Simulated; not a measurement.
## Molecular dynamics of Rb$_{2}$B$_{12}$H$_{11}$, charge -1

Input file:

```yaml
crystal:
  lattice:
    - [0.0, 5.5335, 5.5335]
    - [5.5335, 0.0, 5.5335]
    - [5.5335, 5.5335, 0.0]
  atoms:
    - { symbol: Rb, position: [0.24904505, 0.23041456, 0.23063549] }
    - { symbol: Rb, position: [0.77401894, 0.7510162, 0.73326349] }
    - { symbol: B, position: [0.20050506, 0.94760063, 0.07905072] }
    - { symbol: B, position: [0.92080908, 0.22887339, 0.80889677] }
    - { symbol: B, position: [0.7930178, 0.0208676, 0.96535499] }
    - { symbol: B, position: [0.04024878, 0.8002306, 0.2344656] }
    - { symbol: B, position: [0.02334481, 0.22779076, 0.97762502] }
    - { symbol: B, position: [0.7608265, 0.97533268, 0.22184412] }
    - { symbol: B, position: [0.94206411, 0.79680835, 0.09536366] }
    - { symbol: B, position: [0.18884993, 0.08947201, 0.80102201] }
    - { symbol: B, position: [0.90823966, 0.07135982, 0.22645106] }
    - { symbol: B, position: [0.21815061, 0.80488944, 0.96542878] }
    - { symbol: B, position: [0.05899087, 0.95239102, 0.80127149] }
    - { symbol: B, position: [0.77113762, 0.22936504, 0.07285125] }
    - { symbol: H, position: [0.31866043, 0.89560149, 0.15779149] }
    - { symbol: H, position: [0.86038442, 0.39049473, 0.67980231] }
    - { symbol: H, position: [0.64441556, 0.07083646, 0.92606547] }
    - { symbol: H, position: [0.10661361, 0.64327259, 0.35114103] }
    - { symbol: H, position: [0.10536057, 0.36106421, 0.92185151] }
    - { symbol: H, position: [0.65423671, 0.87257307, 0.38465184] }
    - { symbol: H, position: [0.88258726, 0.62565455, 0.19533255] }
    - { symbol: H, position: [0.31616402, 0.1557199, 0.67356776] }
    - { symbol: H, position: [0.84254079, 0.13162059, 0.38159494] }
    - { symbol: H, position: [0.37413952, 0.68137125, 0.89267417] }
    - { symbol: H, position: [0.15134287, 0.84345745, 0.68147875] }
total_charge: -1
basis:
  ecutwfc: 420.0
kpoints:
  mp_grid: { grid: [2, 2, 2] }
hamiltonian:
  xc: pbe
  dispersion: d3bj
scf:
  occupations: { method: fermi_dirac, width: 0.05 }
  lower_state_search: "off"
  max_iter: 78
md:
  timestep: 1.5
  n_steps: 200
  ensemble: nvt_nose_hoover
  temperature: 800.0
  initial_velocities: maxwell_boltzmann
  seed: 174439
  nose_hoover: { tau: 200.0, chain_length: 1 }
```

Command:

```bash
$ dft run input.yaml --threads 1 --pin off --max-ram 3072MiB --backend cpu --events-out ev --progress --plain --runs-dir out
```

It goes on from the last frame of an earlier run, with new velocities.

Output, in part (step lines):

```
md step     0: t =     0.00 fs  T =   800.0 K  F+E_penalty+E_count = -8583.52261126 eV  E_kin = 2.481792 eV  conserved = -8581.04081928 eV  (10 SCF iters)
[... lines left out ...]
```

The steps, from the saved trajectory:

```tsv
time (fs)	T (K)	potential energy less start (eV)	conserved less start (meV/atom)
0.0	800	0.000	0.00
9.0	1039	-0.773	-1.25
18.0	1080	-0.893	-0.86
27.0	905	-0.338	-0.11
36.0	1089	-0.951	-1.44
45.0	939	-0.477	-0.64
54.0	951	-0.515	-0.11
63.0	862	-0.275	-0.89
72.0	1037	-0.842	-1.16
81.0	777	-0.016	0.49
90.0	1068	-0.996	-1.84
99.0	944	-0.616	-0.95
108.0	904	-0.482	0.40
117.0	904	-0.565	-1.74
126.0	1198	-1.497	-1.40
135.0	680	0.119	0.48
144.0	1048	-1.108	-1.88
153.0	940	-0.778	-0.49
162.0	685	0.005	0.44
171.0	913	-0.782	-1.26
180.0	968	-0.973	-0.68
189.0	645	-0.011	-0.75
198.0	753	-0.378	-1.03
207.0	1084	-1.446	-1.11
216.0	680	-0.213	-0.45
225.0	843	-0.764	-0.88
234.0	909	-0.998	-0.54
243.0	779	-0.624	-0.17
252.0	879	-1.005	-1.50
261.0	873	-1.001	-0.40
270.0	747	-0.650	-0.53
279.0	940	-1.316	-1.63
288.0	647	-0.401	0.15
297.0	767	-0.840	-1.23
```

All steps were run. The conserved energy stayed within 2.3 meV per atom of its start (net change -0.65 meV per atom), so there is no drift, though single steps change it by up to 49 meV in the whole system, a sign of fast motions only just resolved. A step of 1.5 fs is long for free X–H stretches (periods near 10 fs) and can bias their spread and the temperature. A run of 0.3 ps of so small a system gives no equilibrium averages. Limits of this set-up: charged cell in a uniform background, uncorrected.

Mean squared displacements from the first frame to the last, about the centre of mass: Rb 0.59 Å², B 0.40 Å², H 0.68 Å².

Last frame:

```xyz
25
Lattice="0.0000 5.5335 5.5335 5.5335 0.0000 5.5335 5.5335 5.5335 0.0000" Properties=species:S:1:pos:R:3
Rb 2.732 3.173 3.155
Rb 8.716 8.474 7.837
B 5.335 1.141 6.499
B 5.105 9.372 6.579
B 5.260 9.152 4.798
B 5.495 1.019 4.468
B 6.346 5.185 1.389
B 6.183 4.985 9.757
B 4.356 5.068 9.764
B 4.381 5.388 1.487
B 1.163 6.056 5.547
B 9.511 6.223 5.464
B 9.317 4.466 5.650
B 1.140 4.044 5.597
H 5.418 2.292 6.923
H 5.097 8.361 7.320
H 5.032 8.029 4.533
H 5.705 2.041 3.729
H 6.951 5.172 2.405
H 6.875 5.102 8.785
H 3.753 5.123 8.836
H 3.698 5.549 2.559
H 2.260 6.452 5.351
H 8.509 6.818 4.997
H 8.262 4.001 5.447
```

Run time: 17 min on 1 thread of Arm Neoverse V2 (shared host), peak memory 0.64 GiB.
